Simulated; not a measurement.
# VSeS3: one candidate of a structure search, part 2 of 2

Aim: relax a trial structure of VSeS3 and see where it ends.

DFT PBE, scalar-relativistic, plane waves, PAW. The steps go on from the part before.

### 3 Final relaxation

Contents of input.yaml:

```yaml
crystal:
  lattice:
    - [4.70126971, 0.0, 0.0]
    - [0.0, 4.70126971, 0.0]
    - [0.0, 0.0, 4.70126971]
  atoms:
    - { symbol: V, position: [0.5, 0.5, 0.5], spin: 3.27 }
    - { symbol: Se, position: [0.0, 0.0, 0.0] }
    - { symbol: S, position: [0.0, 0.5, 0.0], spin: -0.19 }
    - { symbol: S, position: [0.0, 0.0, 0.5], spin: -0.19 }
    - { symbol: S, position: [0.5, 0.0, 0.0], spin: -0.19 }
basis:
  ecutwfc: 420
kpoints:
  mp_grid: { grid: [8, 8, 8] }
hamiltonian:
  xc: pbe
scf:
  occupations: { method: gaussian, width: 0.1 }
output:
  forces: true
  stress: true
  eigenvalues: true
  populations: true
  write_density: true
  write_potential: true
  elf: true
  volumetric_format: npy
magnetization:
  spin_polarized: true
relax:
  adjacent_minimum: "off"
  f_tol: 0.01
  max_steps: 80
  cell: { stress_tol: 0.05 }
```

The run is started by

```bash
$ dft run input.yaml --threads 1 --pin off --max-ram 2560MiB --backend cpu --events-out ev --progress --plain --runs-dir out
```

Output:

```text
Warning: where an SCF of this run starts from atoms to list the orders of its open shells, V (site 0, from 0) starts with 3.00 μB on its 3d shell, in the place of the 3.27 μB that the deck gives it: its open shells can hold no more by Hund's first rule. To start from spheres of the given moment, type scf.initial_density.shell_occupations: []
Warning: RAYON_NUM_THREADS=1 ignored (pool sized by the plan → 1); use --threads N
Engine: dft, aarch64-unknown-linux-gnu
Pseudopotentials: kind: paw
Pseudopotential: V, paw, valence charge 13, recommended cutoff 420 eV (normal), V.paw
Pseudopotential: Se, paw, valence charge 16, recommended cutoff 420 eV (normal), Se.paw
Pseudopotential: S, paw, valence charge 6, recommended cutoff 420 eV (normal), S.paw
Functional definition: PBE
  parameter kappa = 0.804
  parameter beta = 0.06672455060314922
  exchange = pbe_x(kappa = kappa, mu = beta*pi^2/3)
  correlation = pbe_c(beta = beta)
Crystal: 5 atoms, lattice volume = 103.907 Å³
Basis set: ecut = 420 eV, 2007 PW (Γ), exchange–correlation on 64×64×64 points (8 copies of the dense FFT grid, shifted against one another)
Bands: 31, of which v1, the nominal top of the filled ones, is band 24 counted from 1 (23 counted from 0)
Symmetry: 48 space group operations
Space group: Pm-3m (ITA 221), of the structure as read, at distance tolerance 4.7e-5 Å
Magnetic group: BNS 221.92 (UNI 1594), of the structure as read, at distance tolerance 4.7e-5 Å
k-points: 35 of 512
Non-local potential: V, projectors of the file, l = 0: 3, l = 1: 2, l = 2: 3, l = 3: 1
Non-local potential: Se, projectors of the file, l = 0: 2, l = 1: 2, l = 2: 3, l = 3: 1
Non-local potential: S, projectors of the file, l = 0: 2, l = 1: 2, l = 2: 2
PAW form: soft (Blöchl's): semilocal exchange-correlation on the pseudo side does not see the compensation charge
PAW one-centre angular grid: V, 590 points (default); XC on 64 Gauss nodes
PAW one-centre angular grid: Se, 590 points (default); XC on 64 Gauss nodes
PAW one-centre angular grid: S, 110 points (default); XC on 64 Gauss nodes
Initial density: superposition of atomic densities (chi_scale 0.1, normalization cell, long waves kept (reshape's long-wave potential 0.01 eV rms))
Starting moments: Σ|m| = 3.84 μB on 4 of 5 sites
Initial wavefunctions: pseudopotential atomic-orbital guess
Functional: x = pbe(κ = 0.804, μ = 0.2195149727645171), c = pbe(β = 0.06672455060314922)
SCF iter   1: F=—  HF=-11083.772904 eV  |F-HF|=—  |Δ(HF+E_count)|=         —  Δρ=6.32e-2 (↑6.32e-2 ↓2.64e-2)  dr2=1.45e1  dr2_m=4.96e-1  M=3.140 μB ∫|m|=4.222 μB  β_m=0.30  ethr=3.10e-3  ⟨swp⟩=5.2  Hψ=8122  notcnv=0
Mixer restart at iter 1: flushing history
preconditioner: auto → Kerker (q_TF=auto, 2.390 Å⁻¹)  [metal: Δε(μ)=0.013 eV  Ē_g=7.601 eV  σ=0.100 eV  W_gap=0.07  n_scr=26 (ndim 8)  ℏωp=19.6 eV  f_vac=0.000  D(μ)=6.12/eV (n_scr^D=56)]
spin=Collinear: Kerker preconditioning applied to the charge; magnetization (m = ρ↑ − ρ↓) channel mixes plain (no charge-response kernel on spin).
SCF iter   2: F=—  HF=-11084.058620 eV  |F-HF|=—  |Δ(HF+E_count)|=   2.86e-1  Δρ=2.62e-2 (↑2.62e-2 ↓1.77e-2)  dr2=4.57e0  dr2_m=6.02e-2  M=2.994 μB ∫|m|=4.121 μB  β_m=0.42  ethr=3.10e-3  ⟨swp⟩=2.5  Hψ=4506  notcnv=0  defer=84
SCF iter   3: F=—  HF=-11083.954083 eV  |F-HF|=—  |Δ(HF+E_count)|=   1.05e-1  Δρ=9.59e-3 (↑9.59e-3 ↓8.90e-3)  dr2=5.50e-1  dr2_m=1.90e-2  M=2.712 μB ∫|m|=4.054 μB  β_m=0.65  ethr=3.10e-3  ⟨swp⟩=2.4  Hψ=3675  notcnv=0  defer=82
SCF iter   4: F=—  HF=-11083.904411 eV  |F-HF|=—  |Δ(HF+E_count)|=   4.97e-2  Δρ=9.75e-3 (↑9.75e-3 ↓3.18e-3)  dr2=1.69e-1  dr2_m=2.04e-2  M=2.351 μB ∫|m|=4.017 μB  β_m=0.83  ethr=1.17e-3  ⟨swp⟩=2.4  Hψ=3999  notcnv=0  defer=68
SCF iter   5: F=—  HF=-11083.947262 eV  |F-HF|=—  |Δ(HF+E_count)|=         —  Δρ=1.81e-3 (↑1.81e-3 ↓1.18e-3)  dr2=4.76e-3  dr2_m=1.02e-3  M=2.295 μB ∫|m|=4.075 μB  β_m=0.83  ethr=3.59e-4  ⟨swp⟩=2.2  Hψ=3863  notcnv=0  defer=68
Mixer restart at iter 5: flushing history
SCF iter   6: F=—  HF=-11083.948684 eV  |F-HF|=—  |Δ(HF+E_count)|=   1.42e-3  Δρ=1.46e-3 (↑1.46e-3 ↓4.66e-4)  dr2=1.95e-3  dr2_m=6.02e-4  M=2.300 μB ∫|m|=4.111 μB  β_m=0.91  ethr=1.01e-5  ⟨swp⟩=2.5  Hψ=4117  notcnv=0  defer=68
SCF iter   7: F=—  HF=-11083.950838 eV  |F-HF|=—  |Δ(HF+E_count)|=   2.15e-3  Δρ=3.63e-4 (↑3.63e-4 ↓1.87e-4)  dr2=4.85e-4  dr2_m=1.99e-5  M=2.298 μB ∫|m|=4.121 μB  β_m=0.96  ethr=4.14e-6  ⟨swp⟩=2.0  Hψ=3658  notcnv=0  defer=68
SCF iter   8: F=—  HF=-11083.950886 eV  |F-HF|=—  |Δ(HF+E_count)|=   4.80e-5  Δρ=3.46e-4 (↑3.46e-4 ↓9.16e-5)  dr2=3.21e-4  dr2_m=2.15e-5  M=2.299 μB ∫|m|=4.126 μB  β_m=0.89  ethr=1.03e-6  ⟨swp⟩=2.0  Hψ=3756  notcnv=0  defer=67
SCF iter   9: F=—  HF=-11083.950837 eV  |F-HF|=—  |Δ(HF+E_count)|=   4.89e-5  Δρ=2.37e-4 (↑2.37e-4 ↓5.29e-5)  dr2=9.54e-5  dr2_m=1.21e-5  M=2.295 μB ∫|m|=4.119 μB  β_m=0.94  ethr=6.84e-7  ⟨swp⟩=2.1  Hψ=3714  notcnv=0  defer=67
SCF iter  10: F=—  HF=-11083.950841 eV  |F-HF|=—  |Δ(HF+E_count)|=   3.66e-6  Δρ=9.37e-5 (↑9.37e-5 ↓2.69e-5)  dr2=1.44e-5  dr2_m=1.72e-6  M=2.296 μB ∫|m|=4.122 μB  β_m=0.72  ethr=2.03e-7  ⟨swp⟩=2.4  Hψ=3700  notcnv=0  defer=67
SCF iter  11: F=—  HF=-11083.950835 eV  |F-HF|=—  |Δ(HF+E_count)|=   5.43e-6  Δρ=5.12e-5 (↑5.12e-5 ↓1.29e-5)  dr2=4.96e-6  dr2_m=5.29e-7  M=2.296 μB ∫|m|=4.122 μB  β_m=0.86  ethr=3.07e-8  ⟨swp⟩=2.4  Hψ=3286  notcnv=0  defer=67
SCF iter  12: F=—  HF=-11083.950835 eV  |F-HF|=—  |Δ(HF+E_count)|=   3.03e-7  Δρ=1.15e-5 (↑1.15e-5 ↓3.22e-6)  dr2=2.28e-7  dr2_m=2.78e-8  M=2.296 μB ∫|m|=4.121 μB  β_m=0.93  ethr=1.06e-8  ⟨swp⟩=2.3  Hψ=3662  notcnv=0  defer=67
SCF iter  13: F=—  HF=-11083.950835 eV  |F-HF|=—  |Δ(HF+E_count)|=   2.03e-8  Δρ=9.12e-7 (↑9.12e-7 ↓5.36e-7)  dr2=2.40e-9  dr2_m=7.65e-11  M=2.296 μB ∫|m|=4.121 μB  β_m=0.97  ethr=4.86e-10  ⟨swp⟩=2.0  Hψ=3681  notcnv=0  defer=67
SCF iter  14: F=-11083.950835 eV  HF=-11083.950835 eV  |F-HF|=2.18e-11  |Δ(HF+E_count)|=  8.53e-10  Δρ=1.22e-7 (↑1.22e-7 ↓1.01e-7)  dr2=2.29e-11  dr2_m=2.54e-12  M=2.296 μB ∫|m|=4.121 μB  ethr=5.11e-12  ⟨swp⟩=7.0  Hψ=11618  notcnv=0
SCF 1 converged in 14 iterations: F = -11083.950835 eV  dr2 = 2.29e-11
relax step   1: F+E_penalty+E_count = -11083.95083500 eV  Δ(F+E_penalty+E_count) = +0.000e0 eV  max|allowed force component| = 3.609e-29 eV/Å  Δτ_max = 0.0000 Å  P = +1.306 GPa  Ω = 103.907 Å³  (14 SCF iters, accepted)
[... 17 lines left out ...]
relax step   2: F+E_penalty+E_count = -11083.95869001 eV  Δ(F+E_penalty+E_count) = -7.855e-3 eV  max|allowed force component| = 6.751e-29 eV/Å  Δτ_max = 0.0000 Å  P = +0.390 GPa  Ω = 105.426 Å³  energy of the carried Pulay correction = -1.331e-4 eV  (8 SCF iters, dr2 threshold 5.00e-7 eV, accepted)
[... 13 lines left out ...]
relax step   3: F+E_penalty+E_count = -11083.95945952 eV  Δ(F+E_penalty+E_count) = -7.695e-4 eV  max|allowed force component| = 2.374e-29 eV/Å  Δτ_max = 0.0000 Å  P = +0.013 GPa  Ω = 106.087 Å³  energy of the carried Pulay correction = -1.904e-4 eV  (8 SCF iters, dr2 threshold 3.81e-7 eV, accepted)
[... 17 lines left out ...]
relax step   4: F+E_penalty+E_count = -11083.95964901 eV  Δ(F+E_penalty+E_count) = -1.895e-4 eV  max|allowed force component| = 3.037e-29 eV/Å  Δτ_max = 0.0000 Å  P = +0.013 GPa  Ω = 106.087 Å³  stress off target by 1.29e-2 GPa  SCF on the basis re-selected at this cell (its energy is not comparable with the rows above)  (12 SCF iters)
basis re-selected at this cell: Δ(F+E_penalty+E_count) = -1.895e-4 eV, ΔP = +0.000 GPa vs the last step (what re-selecting the basis moved, of the pressure what is left beyond the Pulay correction that the steps carried, after the strain that the cell walked since its last selection, with what the two solves' SCF thresholds leave and, on support functions, any second-order correction that the steps lacked; it is no measure of the basis error at this ecutwfc). This SCF's stress stands 1.29e-2 GPa from its target on what of the cell is left free (relax.cell.stress_tol is 5.00e-2 GPa) and its largest allowed force component is 3.04e-29 eV/Å (relax.f_tol is 1.00e-2 eV/Å): within both
SCF converged after 12 iterations
Magnetization: 2.2900 μB (24.6450 up, 22.3550 down)
Absolute magnetization: 4.1639 μB (∫|ρ↑−ρ↓|, with the PAW one-centre terms)
Spin contamination: 0.6261 ħ² per cell (⟨S²⟩ above its minimum at these occupations)
Per-site moments (μB) at R_I (Å): [(3.0095619371558793, 1.3807967532276837), (-0.003660990750400386, 0.976370747647663), (-0.22451208471514145, 0.976370747647663), (-0.22451208471514156, 0.976370747647663), (-0.2245120847151415, 0.976370747647663)]
Free energy (F): -11083.959649 eV
Harris-Foulkes:  -11083.959649 eV  (|F-HF|=1.09e-11)
Internal energy: -11083.940454 eV  (E = F + TS)
E sigma→0 (E₀):  -11083.950052 eV
Entropy (-TS):   -0.019195 eV (-3.839 meV/atom)
Fermi energy:    7.334298 eV
--- Per-component energies (eV) ---
  E_band       = -662.014745
  E_kinetic    = 765.129266
  E_local      = -4552.912141  (includes V_loc(G=0)·N_el)
  E_nonlocal   = -542.300001
  E_hartree    = 2095.365299
  E_xc         = -520.114714
  E_vxc        = -518.039166  (∫ρ·V_xc dr)
  E_paw        = -4831.663687  (= ΣΔE_a)
  E_vpaw       = -4.623014  (= ΣTr[D̂ρ^β])
  E_aug_tail   = -0.000377  (compensation charges beyond the density's cutoff)
  E_ewald      = -3497.444099
  E_smearing   = -0.019195  (= −TS)
  E_closure    = 0.000000  (closes the sum)
  Σ components = -11083.959649   (vs F -11083.959649, Δ=0.00e0)
--- Forces (eV/Å), atoms counted from 1 ---
  atom   1  V      0.00000000    -0.00000000     0.00000000
  atom   2  Se    -0.00000000     0.00000000    -0.00000000
  atom   3  S     -0.00000000     0.00000000     0.00000000
  atom   4  S      0.00000000     0.00000000    -0.00000000
  atom   5  S     -0.00000000    -0.00000000    -0.00000000
  max |Σ_I F_I| component: 3.75e-29 eV/Å
--- Stress (GPa, compression-positive) ---
        0.012933       0.000000      -0.000000
        0.000000       0.012933      -0.000000
       -0.000000      -0.000000       0.012933
  P = ⅓ Tr σ = 0.0129 GPa (0.129 kbar)
--- Band table (eV; the first three rows and the last of 70) ---
  k-point 0 ↑: bands = ["-57.9516", "-41.9138", "-41.9138", "-41.9078", "-41.9078", "-41.9078", "-31.8102", "-31.8102", "-31.8102", "-9.5020", "-4.2296", "-4.2296", "-1.6322", "-0.1127", "-0.1127", "-0.1127", "6.0621", "6.0621", "6.0621", "6.2696", "6.2696", "6.2696", "6.6720", "6.6720", "6.9135", "6.9135", "6.9135", "8.1294", "12.5102", "12.5102", "12.5102"]
[... 3 lines left out ...]
--- Relaxed structure (3 steps of the walk, 3 accepted, 1 SCFs on fresh bases) ---
  F+E_penalty+E_count = -11083.95964901 eV   max|allowed force component| = 3.037e-29 eV/Å   (the final SCF, on the basis selected at the relaxed cell)
  cell:  # Å, volume = 106.0871 Å³
    - [4.7339187764735176, -1.3481509610710651e-33, -6.419766481290786e-35]
    - [-1.3481509610710651e-33, 4.7339187764735176, -5.135813185032629e-34]
    - [0.0, -5.135813185032629e-34, 4.7339187764735176]
  atoms:
    - { symbol: V, position: [0.5, 0.5, 0.5] }
    - { symbol: Se, position: [-1.5362312177280882e-35, 6.987718385501623e-37, 6.187597960285684e-37] }
    - { symbol: S, position: [-4.267308938115325e-36, 0.5, 4.587357108487645e-37] }
    - { symbol: S, position: [-4.2673089381681105e-36, -5.547501620063253e-37, 0.5] }
    - { symbol: S, position: [0.5, -2.8804335340435586e-37, 4.587357108487659e-37] }
--- Löwdin populations: 5 sites ---
  site symbol       q [e]    m [muB]
     0      V     12.0719     3.2691
     1     Se     15.3487     0.0014
     2      S      6.4057    -0.3366
     3      S      6.4057    -0.3366
     4      S      6.4057    -0.3366
  spilling = 0.007711 (of n_electrons = 47.000000)
```

Run time: 78 s. Hardware: 1 thread of Arm Neoverse V1, shared host; peak memory 0.51 GiB.

The steps of the relaxation:

| step | E - E(step 1) (eV/cell) | largest force component (eV/Å) | pressure (GPa) | volume (Å³) |
| --- | --- | --- | --- | --- |
| 1 | 0.0000 | 0.0000 | 1.31 | 103.91 |
| 2 | -0.0079 | 0.0000 | 0.39 | 105.43 |
| 3 | -0.0086 | 0.0000 | 0.01 | 106.09 |
| 4 | -0.0088 | 0.0000 | 0.01 | 106.09 |

Step 1 is the start. Step 4 repeats the geometry before it on a plane-wave basis chosen anew for that cell, so its energy need not be comparable with the rows above.

|  | before | after | change |
| --- | --- | --- | --- |
| a (Å) | 4.701 | 4.734 | +0.7 % |
| b (Å) | 4.701 | 4.734 | +0.7 % |
| c (Å) | 4.701 | 4.734 | +0.7 % |
| volume (Å³/atom) | 20.78 | 21.22 | +2.1 % |
| shortest distance (Å) | 2.351 | 2.367 | +0.7 % |
| space group (0.01 Å) | Pm-3m | Pm-3m | same |

The run keeps the 48 symmetry operations of the start, so it could not have lowered the symmetry.

Site by site:

| atom | moment in the atom's sphere (μB) | Löwdin electrons |
| --- | --- | --- |
| V1 | 3.01 | 12.07 |
| Se2 | 0.00 | 15.35 |
| S3 | -0.22 | 6.41 |
| S4 | -0.22 | 6.41 |
| S5 | -0.22 | 6.41 |

The Löwdin counts miss 0.36 of the 47 electrons, which the atomic orbitals do not span, so they are no charges.

Density in a lattice plane of the grid's cell (edges 4.73 and 4.73 Å, at 0.000 of the third edge), which holds Se and S.

Ten even steps from ' ' (-0.01 e/Å³) to '@' (45.44 e/Å³):
```
**==..                                      ..==
....                                          ..
                                                
                                                
                                                
                                                
                                                
                                                
                                                
                                                
                                                
                                                
                                                
                                                
                                                
                                                
                                                
....                                          ..
**==..                                      ..==
@@**::                                      ::**
```
Columns run along the first of these edges and rows up along the second, over one cell in 24 and 20 even steps from the bottom left corner. Atoms in the plane (fractional): Se at (1.00, 0.00), S at (1.00, 0.50), S at (0.50, 0.00).

ELF in the same plane.

Ten even steps from ' ' (0.01) to '@' (0.89):
```
::--**%%%%##**##%%%%++::..::++%%%%##**##%%%%**--
****##%%##**++**%%%%%%######%%%%%%**++**##%%##**
%%%%%%##++==--==##%%@@@@@@@@@@%%##==--==++##%%%%
####**++--::..::++##@@@@@@@@@@##++::..::--++**##
****++==::..  ..::++##%%%%%%##++::..  ..::==++**
######++==::..    ::--++**++--::    ..::==++####
%%%%%%%%##++--..    ..::::::..    ..--++##%%%%%%
==**%%@@@@%%**--..              ..--**%%@@@@%%**
  ..**@@@@@@%%++::..          ..::++%%@@@@@@**..
    ++@@@@@@%%**--..          ..--**%%@@@@@@++  
  ..**@@@@@@%%++::..          ..::++%%@@@@@@**..
==**%%@@@@%%**--..              ..--**%%@@@@%%**
%%%%%%%%##++--..    ..::::::..    ..--++##%%%%%%
######++==::..    ::--++**++--::    ..::==++####
****++==::..  ..::++##%%%%%%##++::..  ..::==++**
####**++--::..::++##@@@@@@@@@@##++::..::--++**##
%%%%%%##++==--==##%%@@@@@@@@@@%%##==--==++##%%%%
****##%%##**++**%%%%%%######%%%%%%**++**##%%##**
::--**%%%%##**##%%%%++::..::++%%%%##**##%%%%**--
..::++##%%##**##%%##--      --##%%##**##%%##++::
```
Columns run along the first of these edges and rows up along the second, over one cell in 24 and 20 even steps from the bottom left corner. Atoms in the plane (fractional): Se at (1.00, 0.00), S at (1.00, 0.50), S at (0.50, 0.00).

Both are smooth fields of the valence electrons: close to the nuclei they are not physical.

Spin density (up less down) in a lattice plane of the grid's cell (edges 4.73 and 4.73 Å, at 0.000 of the third edge), which holds Se and S.

Ten even steps from ' ' (-0.10 e/Å³) to '@' (0.02 e/Å³):
```
%%%%####%%%%%%####**++++++++++**####%%%%%%####%%
######%%%%%%####**++--......--++**####%%%%%%####
####%%%%%%%%####**++--......--++**####%%%%%%%%##
%%%%%%%%%%%%######**++==--==++**######%%%%%%%%%%
%%%%################**********################%%
################################################
####**++****######%%%%######%%%%######****++**##
##**==--==++######%%%%%%%%%%%%%%######++==--==**
@@**::..::==**####%%%%%%%%%%%%%%####**==::..::**
@@**..  ..==**####%%%%%%%%%%%%%%####**==..  ..**
@@**::..::==**####%%%%%%%%%%%%%%####**==::..::**
##**==--==++######%%%%%%%%%%%%%%######++==--==**
####**++****######%%%%######%%%%######****++**##
################################################
%%%%################**********################%%
%%%%%%%%%%%%######**++==--==++**######%%%%%%%%%%
####%%%%%%%%####**++--......--++**####%%%%%%%%##
######%%%%%%####**++--......--++**####%%%%%%####
%%%%####%%%%%%####**++++++++++**####%%%%%%####%%
%%%%%%##%%%%%%######%%@@@@@@%%######%%%%%%##%%%%
```
Columns run along the first of these edges and rows up along the second, over one cell in 24 and 20 even steps from the bottom left corner. Atoms in the plane (fractional): Se at (1.00, 0.00), S at (1.00, 0.50), S at (0.50, 0.00).

Outside the cores ELF peaks at 0.91 beside S, off the lines to its neighbours, 0.8 Å from S; 0.77 in the shell around S, 0.8 Å from S; 0.76 in the shell around Se, 0.8 Å from Se.

### 4 A further run, with the input changed

Contents of input.yaml:

```yaml
crystal:
  lattice:
    - [4.7339187765, 0.0, 0.0]
    - [0.0, 4.7339187765, 0.0]
    - [0.0, 0.0, 4.7339187765]
  atoms:
    - { symbol: V, position: [0.5, 0.5, 0.5], spin: 3.27 }
    - { symbol: Se, position: [0.0, 0.0, 0.0] }
    - { symbol: S, position: [0.0, 0.5, 0.0], spin: -0.19 }
    - { symbol: S, position: [0.0, 0.0, 0.5], spin: -0.19 }
    - { symbol: S, position: [0.5, 0.0, 0.0], spin: -0.19 }
basis:
  ecutwfc: 420
kpoints:
  mp_grid: { grid: [8, 8, 8] }
hamiltonian:
  xc: pbe
scf:
  occupations: { method: gaussian, width: 0.1 }
  max_iter: 50
output:
  forces: true
  eigenvalues: true
  stress: true
magnetization:
  spin_polarized: true
total_charge: 0.5
```

The run is started by

```bash
$ dft run input.yaml --threads 1 --pin off --max-ram 2560MiB --backend cpu --events-out ev --progress --plain --runs-dir out
```

Output (excerpt; [...] marks lines left out):

```text
Warning: where an SCF of this run starts from atoms to list the orders of its open shells, V (site 0, from 0) starts with 3.00 μB on its 3d shell, in the place of the 3.27 μB that the deck gives it: its open shells can hold no more by Hund's first rule. To start from spheres of the given [...]
Warning: RAYON_NUM_THREADS=1 ignored (pool sized by the plan → 1); use --threads N
[...]
[... 3 set-up lines as earlier in the session ...]
[...]
Entropy (-TS):   -0.025810 eV (-5.162 meV/atom)
Fermi energy:    7.137674 eV
[...]
--- Forces (eV/Å), atoms counted from 1 ---
  atom   1  V      0.00000000     0.00000000    -0.00000000
  atom   2  Se    -0.00000000     0.00000000    -0.00000000
  atom   3  S      0.00000000     0.00000000    -0.00000000
  atom   4  S      0.00000000     0.00000000     0.00000000
  atom   5  S     -0.00000000    -0.00000000    -0.00000000
[...]
--- Stress (GPa, compression-positive) ---
       -0.233037       0.000000       0.000000
        0.000000      -0.233037       0.000000
        0.000000       0.000000      -0.233037
  P = ⅓ Tr σ = -0.2330 GPa (-2.330 kbar)
--- Band table (eV; the first three rows and the last of 70) ---
[...]
```

Wall time 28 s (1 thread of Arm Neoverse V1, shared host); peak memory 0.49 GiB.

### 5 Checking the result

The program finished normally, with warnings (given moment on shells). Its log warns: «where an SCF of this run starts from atoms to list the orders of its open shells, V (site 0, from 0) starts with 3.00 μB on its 3d shell ...»

Look at the input: total_charge is 0.5. With this charge the calculation describes a differently charged system.

To undo it: delete total_charge (the default then holds).

| run | ending | energy change | pressure (GPa) | gap (eV) | abs. moment (μB) | force (eV/Å) | cycles | time |
| --- | --- | --- | --- | --- | --- | --- | --- | --- |
| step 3 | converged | - | 0.0 | 0.00 | 4.16 | 0.00 | - | 78 s |
| altered | converged | not comparable | -0.2 | 0.00 | 4.10 | 0.00 | 14 | 28 s |

After a change of charge the difference of the totals has no physical meaning; the absolute moment goes from 4.16 to 4.10 μB. A charged periodic cell is neutralised by a uniform background, so its energy and pressure also depend on the cell's size.

### 6 What came out

This closing draws on all 2 parts. Changes of volume or cell count from the first structure of part 1.

| quantity | value |
| --- | --- |
| symmetry at the end (tolerance 0.05 Å) | space group Pm-3m (No. 221) |
| conventional cell | a = 4.734 Å, b = 4.734 Å, c = 4.734 Å, α = 90.00°, β = 90.00°, γ = 90.00° |
| volume | 21.22 Å³/atom |
| energy over the elements | +0.74 eV/atom |
| gap on the mesh | none (metal) |
| total moment | 2.29 μB/cell |

What this shows: The space group Pm-3m (No. 221) is kept, and the volume per atom grows by 2.1 % from the first guess. The formation energy is positive, so the separate elements lie lower. No finished test with a distortion of lower symmetry is shown, so the end may be a saddle point. Other magnetic orders were not searched.
